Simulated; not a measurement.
**GaBHS (quartet): correlated methods under varied settings at a displaced geometry (v1)**

What do other methods and options give for GaBHS (quartet) at this geometry, and how long do they take?

The runs use an electronic-structure code, Gaussian basis; the settings change from run to run.

20 further runs of the same task are left out: 1 for a known fault of the program, 9 that didn't finish, 10 set aside as unsound or not needed. Runs told in other sessions of the task aren't counted.

**1. The system**

The geometry is a PBE0/def2-TZVP stationary point (not a proven minimum) with its atoms shifted at random (size 0.040 Å). No spin-orbit coupling is included. The filled d shell of Ga may be among the frozen orbitals whatever the setting's name suggests.

4 atoms, charge 0, spin multiplicity 4.

Atoms are counted from 1 here; the program's logs count them from 0.

Bond lengths: B1–S2 1.768 Å, B1–H4 1.175 Å, S2–Ga3 2.276 Å. Angles: S2–B1–H4 122.4°, B1–S2–Ga3 107.6°.

**2. HF (UHF)/6-31G**

in.yaml

```yaml
crystal:
  periodic: [false, false, false]
  atoms:
    - {symbol: B, position_ang: [-0.028196, -0.976920, 2.189634]}
    - {symbol: S, position_ang: [-0.029030, 0.514672, 1.240159]}
    - {symbol: Ga, position_ang: [0.018934, -0.071092, -0.958473]}
    - {symbol: H, position_ang: [-0.083842, -0.976982, 3.363087]}
basis:
  gaussian: {orbitals: 6-31G}
magnetization: {spin_polarized: true, initial_magnetization: 3}
hamiltonian: {xc: hf}
accuracy: high
output: {forces: true, orbitals: {seedname: orbitals}}
```

On the command line:

```
$ dft run in.yaml --threads 1 --pin off --events-out ev --progress --plain --max-ram 2393MiB
```

The program printed:

```text
Functional definition: HF
  name "HF"
  cite "Fock, Z. Phys. 61, 126 (1930) doi:10.1007/BF01340294"
  parent pbe
  exchange = exact_x
  correlation = 0
996 factors; integrals over basis functions are off by at most 6.7e-9 eV
mean field evaluation 1: about -63822.1573 eV, gradient 1.3e1 eV
mean field evaluation 2: about -63822.2156 eV, gradient 1.3e1 eV
mean field evaluation 4: about -63825.1040 eV, gradient 3.6e0 eV
mean field evaluation 8: about -63826.2126 eV, gradient 6.0e-1 eV
mean field evaluation 16: about -63826.2433 eV, gradient 4.6e-2 eV
mean field evaluation 32: about -63826.3757 eV, gradient 2.3e-8 eV
mean field evaluation 64: about -63826.3165 eV, gradient 1.4e-1 eV
mean field evaluation 96: about -63826.1849 eV, gradient 8.6e-1 eV
mean field evaluation 128: about -63823.8088 eV, gradient 2.4e0 eV
mean field evaluation 160: about -63814.3822 eV, gradient 1.1e1 eV
mean field -63826.37566214 eV, -2345.5760425124 hartree, gradient 5.8e-8 eV, S^2 3.759731; 5 other end points of the search recorded, 0 dependent functions left out
the calculation of the forces begins
reference -63826.37566214 eV, -2345.5760425124 hartree; 28, 25 occupied and 25, 28 virtual orbitals, 996 factors
Total energy: -63826.37566214 eV, -2345.5760425124 hartree
Atom 0 at    -0.028196    -0.976920     2.189634 Å, force    -0.012459    -1.257688     0.727949 eV/Å
Atom 1 at    -0.029030     0.514672     1.240159 Å, force    -0.010441     1.298554    -0.538538 eV/Å
Atom 2 at     0.018934    -0.071092    -0.958473 Å, force     0.014959    -0.031289    -0.377988 eV/Å
Atom 3 at    -0.083842    -0.976982     3.363087 Å, force     0.007942    -0.009578     0.188578 eV/Å
Dipole moment:     0.010586    -0.232449    -0.414518 e Å
```

Wall time 7 s (1 thread of Arm Neoverse V1, shared host).

From the report: ⟨S²⟩ of the determinant 3.760 (pure quartet: 3.75).

**3. HF (ROHF)/6-31G***

in.yaml: that of step 2 with these lines changed.

```diff
@@ -8,6 +8,5 @@
 basis:
-  gaussian: {orbitals: 6-31G}
-magnetization: {spin_polarized: true, initial_magnetization: 3}
+  gaussian: {orbitals: "6-31G*"}
+magnetization: {spin_polarized: false, initial_magnetization: 3}
 hamiltonian: {xc: hf}
-accuracy: high
-output: {forces: true, orbitals: {seedname: orbitals}}
+output: {orbitals: {seedname: orbitals}}
```

Launched as before.

The program printed:

```text
Functional definition: HF
  name "HF"
  cite "Fock, Z. Phys. 61, 126 (1930) doi:10.1007/BF01340294"
  parent pbe
  exchange = exact_x
  correlation = 0
650 factors; integrals over basis functions are off by at most 8.1e-4 eV
mean field evaluation 1: about -63825.5730 eV, gradient 1.3e1 eV
mean field evaluation 2: about -63825.6126 eV, gradient 1.3e1 eV
mean field evaluation 4: about -63827.9763 eV, gradient 3.7e0 eV
mean field evaluation 8: about -63828.5019 eV, gradient 9.7e-1 eV
mean field evaluation 16: about -63828.5335 eV, gradient 8.9e-2 eV
mean field evaluation 32: about -63828.6845 eV, gradient 1.3e-5 eV
mean field evaluation 64: about -63828.0402 eV, gradient 7.0e0 eV
mean field evaluation 96: about -63826.3677 eV, gradient 3.0e0 eV
mean field evaluation 128: about -63826.3747 eV, gradient 7.4e-1 eV
mean field -63828.68454635 eV, -2345.6608924421 hartree, gradient 7.2e-6 eV, S^2 3.750000; 2 other end points of the search recorded, 0 dependent functions left out
reference -63828.68454635 eV, -2345.6608924421 hartree; 28, 25 occupied and 43, 46 virtual orbitals, 650 factors
Total energy: -63828.68454635 eV, -2345.6608924421 hartree
```

It took 4.3 s on 1 thread of Arm Neoverse V1, shared host.

**4. BCCD(T) on ROHF/cc-pVDZ**

in.yaml: that of step 3 with these lines changed.

```diff
@@ -8,5 +8,5 @@
 basis:
-  gaussian: {orbitals: "6-31G*"}
+  gaussian: {orbitals: cc-pVDZ}
 magnetization: {spin_polarized: false, initial_magnetization: 3}
-hamiltonian: {xc: hf}
-output: {orbitals: {seedname: orbitals}}
+correlation: {method: bccd_t, electrons: outside_noble_gas}
+scf: {lower_state_search: off}
```

The command is unchanged.

The program printed, shortened:

```text
Functional definition: HF
  name "HF"
  cite "Fock, Z. Phys. 61, 126 (1930) doi:10.1007/BF01340294"
  parent pbe
[...]
692 factors; integrals over basis functions are off by at most 1.3e-3 eV
[...]
mean field -63836.00438800 eV, -2345.9298916613 hartree, gradient 2.0e-6 eV, S^2 3.750000; 0 other end points of the search recorded, 0 dependent functions left out
20 core orbitals not correlated: weight in the atoms' cores, before any rotation towards them, 0.997 or more for the frozen orbitals, at most 0.004 for the correlated occupied ones
reference -63836.00438800 eV, -2345.9298916613 hartree; 8, 5 occupied and 36, 39 virtual orbitals, 692 factors
second order -5.85946184 eV of doubles, -0.05404393 eV of singles
cycle   1  -6.46993143 eV  change   -5.6e-1 eV  update   8.1e-2
[...]
cycle  20  -6.75145388 eV  change    2.5e-6 eV  update   9.5e-6
perturbative correction -0.26912100 eV, -0.0098900144 hartree
Total energy: -63843.02496289 eV, -2346.1878930296 hartree
Checks for a lower state left out: stability, starts, cluster_reference, orbital_swaps, neighbouring_geometries, increment
```

Wall time 6.5 s (1 thread of Arm Neoverse V1, shared host).

From the report: correlation -7.0206 eV; largest double amplitude 0.05.

**5. MP2 on ROHF/6-31G**

in.yaml: that of step 4 with these lines changed.

```diff
@@ -8,5 +8,6 @@
 basis:
-  gaussian: {orbitals: cc-pVDZ}
+  gaussian: {orbitals: 6-31G, point_charges: [{charge: 0.50, position_ang: [2.622, -0.544, 0.200]}]}
 magnetization: {spin_polarized: false, initial_magnetization: 3}
-correlation: {method: bccd_t, electrons: outside_noble_gas}
-scf: {lower_state_search: off}
+correlation: {method: mp2, electrons: outside_noble_gas}
+accuracy: high
+output: {forces: true}
```

Same command.

The program printed, shortened:

```text
Functional definition: HF
  name "HF"
  cite "Fock, Z. Phys. 61, 126 (1930) doi:10.1007/BF01340294"
  parent pbe
[...]
996 factors; integrals over basis functions are off by at most 6.7e-9 eV
[...]
mean field -63826.48703611 eV, -2345.5801354304 hartree, gradient 1.8e-8 eV, S^2 3.750000; 5 other end points of the search recorded, 0 dependent functions left out
[...]
20 core orbitals not correlated: weight in the atoms' cores, before any rotation towards them, 0.992 or more for the frozen orbitals, at most 0.008 for the correlated occupied ones
reference -63826.48703611 eV, -2345.5801354304 hartree; 8, 5 occupied and 25, 28 virtual orbitals, 996 factors
second order -2.81298070 eV of doubles, -0.03595948 eV of singles
[...]
Total energy: -63829.33597629 eV, -2345.6848320507 hartree
Atom 0 at    -0.028196    -0.976920     2.189634 Å, force     0.166151    -1.353299     0.278447 eV/Å
Atom 1 at    -0.029030     0.514672     1.240159 Å, force    -0.055677     1.739192     0.208247 eV/Å
Atom 2 at     0.018934    -0.071092    -0.958473 Å, force     0.172424    -0.393188    -0.774795 eV/Å
Atom 3 at    -0.083842    -0.976982     3.363087 Å, force    -0.117459    -0.000803     0.378975 eV/Å
Dipole moment:    -0.337675    -0.012124    -0.314104 e Å
```

Wall time 8 s (1 thread of Arm Neoverse V1, shared host).

**6. NEVPT4(SD)(3,5)/STO-3G**

in.yaml

```yaml
crystal:
  periodic: [false, false, false]
  atoms:
    - {symbol: B, position_ang: [-0.028196, -0.976920, 2.189634]}
    - {symbol: S, position_ang: [-0.029030, 0.514672, 1.240159]}
    - {symbol: Ga, position_ang: [0.018934, -0.071092, -0.958473]}
    - {symbol: H, position_ang: [-0.083842, -0.976982, 3.363087]}
basis:
  gaussian: {orbitals: STO-3G}
magnetization: {spin_polarized: false, initial_magnetization: 3}
correlation: {method: fic_nevpt4_sd, electrons: all, active_space: {window: {electrons: 3, orbitals: 5}, states: [{multiplicity: 4, weights: [1, 1]}], root: 0}}
```

Same command.

The program printed, shortened:

```text
Functional definition: HF
  name "HF"
  cite "Fock, Z. Phys. 61, 126 (1930) doi:10.1007/BF01340294"
  parent pbe
[...]
485 factors; integrals over basis functions are off by at most 3.6e-8 eV
[...]
mean field -63105.36841209 eV, -2319.0795147893 hartree, gradient 2.2e-6 eV, S^2 3.750000; 13 other end points of the search recorded, 0 dependent functions left out
reference -63105.36841209 eV, -2319.0795147893 hartree; 28, 25 occupied and 5, 8 virtual orbitals, 485 factors
state -63105.18331296 eV, -2319.0727125216 hartree
state -63104.98989152 eV, -2319.0656044149 hartree
state -63105.18331296 eV, -2319.0727125216 hartree; corrected -63107.72847484 eV, -2319.1662454956 hartree
state -63104.98989152 eV, -2319.0656044149 hartree; corrected -63107.52110424 eV, -2319.1586247666 hartree
WARN: 1 active orbitals are nearly empty or full. The corrections depend on them more than the energy does, and are more stable in an active space without them
Total energy: -63107.72847484 eV, -2319.1662454956 hartree
```

It took 6 s on 1 thread of Arm Neoverse V1, shared host.

From the report: 10 determinants; active occupations (of the averaged states) 1.00, 1.00, 0.50, 0.50, 0.00. The report marks this result as in doubt.

**7. BCCD(T) on UHF/def2-SVP**

in.yaml

```yaml
crystal:
  periodic: [false, false, false]
  atoms:
    - {symbol: B, position_ang: [-0.028196, -0.976920, 2.189634]}
    - {symbol: S, position_ang: [-0.029030, 0.514672, 1.240159]}
    - {symbol: Ga, position_ang: [0.018934, -0.071092, -0.958473]}
    - {symbol: H, position_ang: [-0.083842, -0.976982, 3.363087]}
basis:
  gaussian: {orbitals: def2-SVP}
magnetization: {spin_polarized: true, initial_magnetization: 3}
correlation: {method: bccd_t, electrons: outside_noble_gas, diis_vectors: 12}
```

The command is unchanged.

The program printed, shortened:

```text
Functional definition: HF
  name "HF"
  cite "Fock, Z. Phys. 61, 126 (1930) doi:10.1007/BF01340294"
  parent pbe
[...]
676 factors; integrals over basis functions are off by at most 8.8e-4 eV
[...]
mean field -63826.17807644 eV, -2345.5687813717 hartree, gradient 4.2e-6 eV, S^2 3.763198; 11 other end points of the search recorded, 0 dependent functions left out
determinant -63826.17807644 eV, -2345.5687813717 hartree, with singles and doubles -63832.79867637 eV, -2345.8120839315 hartree
determinant -63826.02888040 eV, -2345.5632985184 hartree, with singles and doubles -63832.70578247 eV, -2345.8086701439 hartree
determinant -63824.25681326 eV, -2345.4981762522 hartree, with singles and doubles -63830.98760047 eV, -2345.7455281199 hartree
determinant -63824.24454811 eV, -2345.4977255162 hartree, with singles and doubles -63831.17989115 eV, -2345.7525946720 hartree
determinant -63823.83890719 eV, -2345.4828184874 hartree, with singles and doubles -63831.02175436 eV, -2345.7467832522 hartree
determinant -63823.81337590 eV, -2345.4818802297 hartree, with singles and doubles -63830.45646759 eV, -2345.7260093464 hartree
determinant -63826.17807644 eV, -2345.5687813717 hartree, with singles and doubles -63832.80008872 eV, -2345.8121358347 hartree
determinant -63826.02888040 eV, -2345.5632985184 hartree, with singles and doubles -63832.70838803 eV, -2345.8087658962 hartree
20 core orbitals not correlated: weight in the atoms' cores, before any rotation towards them, 0.997 or more for the frozen orbitals, at most 0.004 for the correlated occupied ones
reference -63826.17807644 eV, -2345.5687813717 hartree; 8, 5 occupied and 41, 44 virtual orbitals, 676 factors
second order -5.79088258 eV of doubles, -0.00000000 eV of singles
cycle   1  -6.60706411 eV  change    1.5e-2 eV  update   1.1e-2
[...]
cycle  14  -6.60670028 eV  change   -3.9e-7 eV  update   1.0e-5
perturbative correction -0.27446817 eV, -0.0100865193 hartree
Total energy: -63833.05924489 eV, -2345.8216596483 hartree
```

Run time: 41 s. Hardware: 1 thread of Arm Neoverse V1, shared host.

From the report: ⟨S²⟩ of the determinant 3.763 (pure quartet: 3.75); correlation -6.8812 eV; largest double amplitude 0.04.

**8. CISD/STO-3G**

in.yaml: that of step 7 with these lines changed.

```diff
@@ -8,4 +8,5 @@
 basis:
-  gaussian: {orbitals: def2-SVP}
-magnetization: {spin_polarized: true, initial_magnetization: 3}
-correlation: {method: bccd_t, electrons: outside_noble_gas, diis_vectors: 12}
+  gaussian: {orbitals: STO-3G}
+magnetization: {spin_polarized: false, initial_magnetization: 3}
+correlation: {active_space: {ras: {orbitals: [25, 3, 5], electrons: 53, max_holes: 2, max_particles: 2}, fixed_orbitals: true}}
+output: {forces: true}
```

Same command.

The program printed, shortened:

```text
Functional definition: HF
  name "HF"
  cite "Fock, Z. Phys. 61, 126 (1930) doi:10.1007/BF01340294"
  parent pbe
[...]
351 factors; integrals over basis functions are off by at most 7.4e-5 eV
[...]
mean field -63105.36824552 eV, -2319.0795086679 hartree, gradient 2.1e-6 eV, S^2 3.750000; 13 other end points of the search recorded, 0 dependent functions left out
reference -63105.36824552 eV, -2319.0795086679 hartree; 28, 25 occupied and 5, 8 virtual orbitals, 351 factors
state -63107.88313427 eV, -2319.1719291248 hartree
[...]
Total energy: -63107.88313427 eV, -2319.1719291248 hartree
Atom 0 at    -0.028196    -0.976920     2.189634 Å, force     0.007583    -0.213987    -0.551346 eV/Å
Atom 1 at    -0.029030     0.514672     1.240159 Å, force    -0.011124     0.237957     0.090446 eV/Å
Atom 2 at     0.018934    -0.071092    -0.958473 Å, force     0.003442    -0.142140     0.248747 eV/Å
Atom 3 at    -0.083842    -0.976982     3.363087 Å, force     0.000099     0.118170     0.212153 eV/Å
Dipole moment:    -0.000708     0.056788     0.171545 e Å
```

Wall time 19 s (1 thread of Arm Neoverse V1, shared host).

From the report: 207,021 determinants.

**9. CCSD(T) on UHF/cc-pVDZ**

in.yaml

```yaml
crystal:
  periodic: [false, false, false]
  atoms:
    - {symbol: B, position_ang: [-0.028196, -0.976920, 2.189634]}
    - {symbol: S, position_ang: [-0.029030, 0.514672, 1.240159]}
    - {symbol: Ga, position_ang: [0.018934, -0.071092, -0.958473]}
    - {symbol: H, position_ang: [-0.083842, -0.976982, 3.363087]}
basis:
  gaussian: {orbitals: cc-pVDZ}
magnetization: {spin_polarized: true, initial_magnetization: 3}
correlation: {method: ccsd_t, electrons: outside_noble_gas, diis_vectors: 2}
```

The command is unchanged.

The program printed, shortened:

```text
Functional definition: HF
  name "HF"
  cite "Fock, Z. Phys. 61, 126 (1930) doi:10.1007/BF01340294"
  parent pbe
[...]
692 factors; integrals over basis functions are off by at most 1.3e-3 eV
[...]
mean field -63836.11228914 eV, -2345.9338569550 hartree, gradient 6.3e-6 eV, S^2 3.763999; 12 other end points of the search recorded, 0 dependent functions left out
determinant -63836.11228914 eV, -2345.9338569550 hartree, with singles and doubles -63842.78334607 eV, -2346.1790137753 hartree
determinant -63835.96932453 eV, -2345.9286031025 hartree, with singles and doubles -63842.69149572 eV, -2346.1756383372 hartree
determinant -63834.22502376 eV, -2345.8645012314 hartree, with singles and doubles -63840.99379986 eV, -2346.1132491649 hartree
determinant -63834.17139414 eV, -2345.8625303791 hartree, with singles and doubles -63841.15204249 eV, -2346.1190644745 hartree
[...]
determinant -63833.73031423 eV, -2345.8463209916 hartree, with singles and doubles -63840.53848071 eV, -2346.0965164949 hartree
determinant -63832.89542834 eV, -2345.8156395008 hartree, with singles and doubles -63839.82949091 eV, -2346.0704616002 hartree
determinant -63836.11228914 eV, -2345.9338569550 hartree, with singles and doubles -63842.78473836 eV, -2346.1790649411 hartree
determinant -63835.96932453 eV, -2345.9286031025 hartree, with singles and doubles -63842.69412941 eV, -2346.1757351236 hartree
20 core orbitals not correlated: weight in the atoms' cores, before any rotation towards them, 0.997 or more for the frozen orbitals, at most 0.004 for the correlated occupied ones
reference -63836.11228914 eV, -2345.9338569550 hartree; 8, 5 occupied and 36, 39 virtual orbitals, 692 factors
second order -5.82868165 eV of doubles, -0.00000000 eV of singles
cycle   1  -6.67244675 eV  change    2.5e-6 eV  update   3.4e-6
perturbative correction -0.25259430 eV, -0.0092826693 hartree
Total energy: -63843.03733019 eV, -2346.1883475196 hartree
```

It took 37 s on 1 thread of Arm Neoverse V1, shared host.

From the report: ⟨S²⟩ of the determinant 3.764 (pure quartet: 3.75); correlation -6.9250 eV; T1 0.023; largest double amplitude 0.05.

**10. MP2 on UHF/cc-pVDZ**

in.yaml: that of step 9 with these lines changed.

```diff
@@ -10,2 +10,3 @@
 magnetization: {spin_polarized: true, initial_magnetization: 3}
-correlation: {method: ccsd_t, electrons: outside_noble_gas, diis_vectors: 2}
+correlation: {method: mp2, electrons: outside_noble_gas}
+scf: {lower_state_search: light}
```

Launched as before.

The program printed, shortened:

```text
Functional definition: HF
  name "HF"
  cite "Fock, Z. Phys. 61, 126 (1930) doi:10.1007/BF01340294"
  parent pbe
[...]
692 factors; integrals over basis functions are off by at most 1.3e-3 eV
[...]
mean field -63836.11228914 eV, -2345.9338569550 hartree, gradient 6.3e-6 eV, S^2 3.763999; 7 other end points of the search recorded, 0 dependent functions left out
20 core orbitals not correlated: weight in the atoms' cores, before any rotation towards them, 0.997 or more for the frozen orbitals, at most 0.004 for the correlated occupied ones
reference -63836.11228914 eV, -2345.9338569550 hartree; 8, 5 occupied and 36, 39 virtual orbitals, 692 factors
second order -5.82868165 eV of doubles, -0.00000000 eV of singles
Total energy: -63841.94097079 eV, -2346.1480570547 hartree
```

Run time: 7.5 s. Hardware: 1 thread of Arm Neoverse V1, shared host.

From the report: ⟨S²⟩ of the determinant 3.764 (pure quartet: 3.75).

**11. All runs side by side**

Where basis and cores are those of an earlier UCCSDT(Q)/cc-pVDZ run (-63843.0937 eV), and the records show the same count of frozen orbitals and kind of state, the miss against it is given; a blank cell means that this couldn't be shown. † marks a result that the program doubts.

```
                                               level         correlated  functions  energy (eV)  from UCCSDT(Q) (meV)   time
                                      HF (UHF)/6-31G                            53  -63826.3757                          7 s
                                    HF (ROHF)/6-31G*                            71  -63828.6845                        4.3 s
                             BCCD(T) on ROHF/cc-pVDZ  outside noble gas         64  -63843.0250                  68.7  6.5 s
           MP2 on ROHF/6-31G (beside a point charge)  outside noble gas         53  -63829.3360                          8 s
NEVPT4(SD)(3,5)/STO-3G (lowest root of an average) †                all         33  -63107.7285                          6 s
                             BCCD(T) on UHF/def2-SVP  outside noble gas         69  -63833.0592                         41 s
                                         CISD/STO-3G                all         33  -63107.8831                         19 s
                              CCSD(T) on UHF/cc-pVDZ  outside noble gas         64  -63843.0373                  56.3   37 s
                                  MP2 on UHF/cc-pVDZ  outside noble gas         64  -63841.9410                1152.7  7.5 s
```

**12. Summary of results**

| quantity | value |
| --- | --- |
| runs | 9 |
| quickest | HF (ROHF)/6-31G*, 4.3 s |
| slowest | BCCD(T) on UHF/def2-SVP, 41 s |

What this shows: Total energies in different bases, with other cores or another treatment of relativity can't be set against each other. «valence» and «outside noble gas» are the program's key words; the logs give how many orbitals each freezes, and for Ga to Kr the 3d shell needn't follow the word's plain sense. BCCD(T) on UHF/def2-SVP took 9 times as long as HF (ROHF)/6-31G*; the jobs differ in more than the method. Among the correlated runs with a miss given, it spans +56 to +1153 meV.
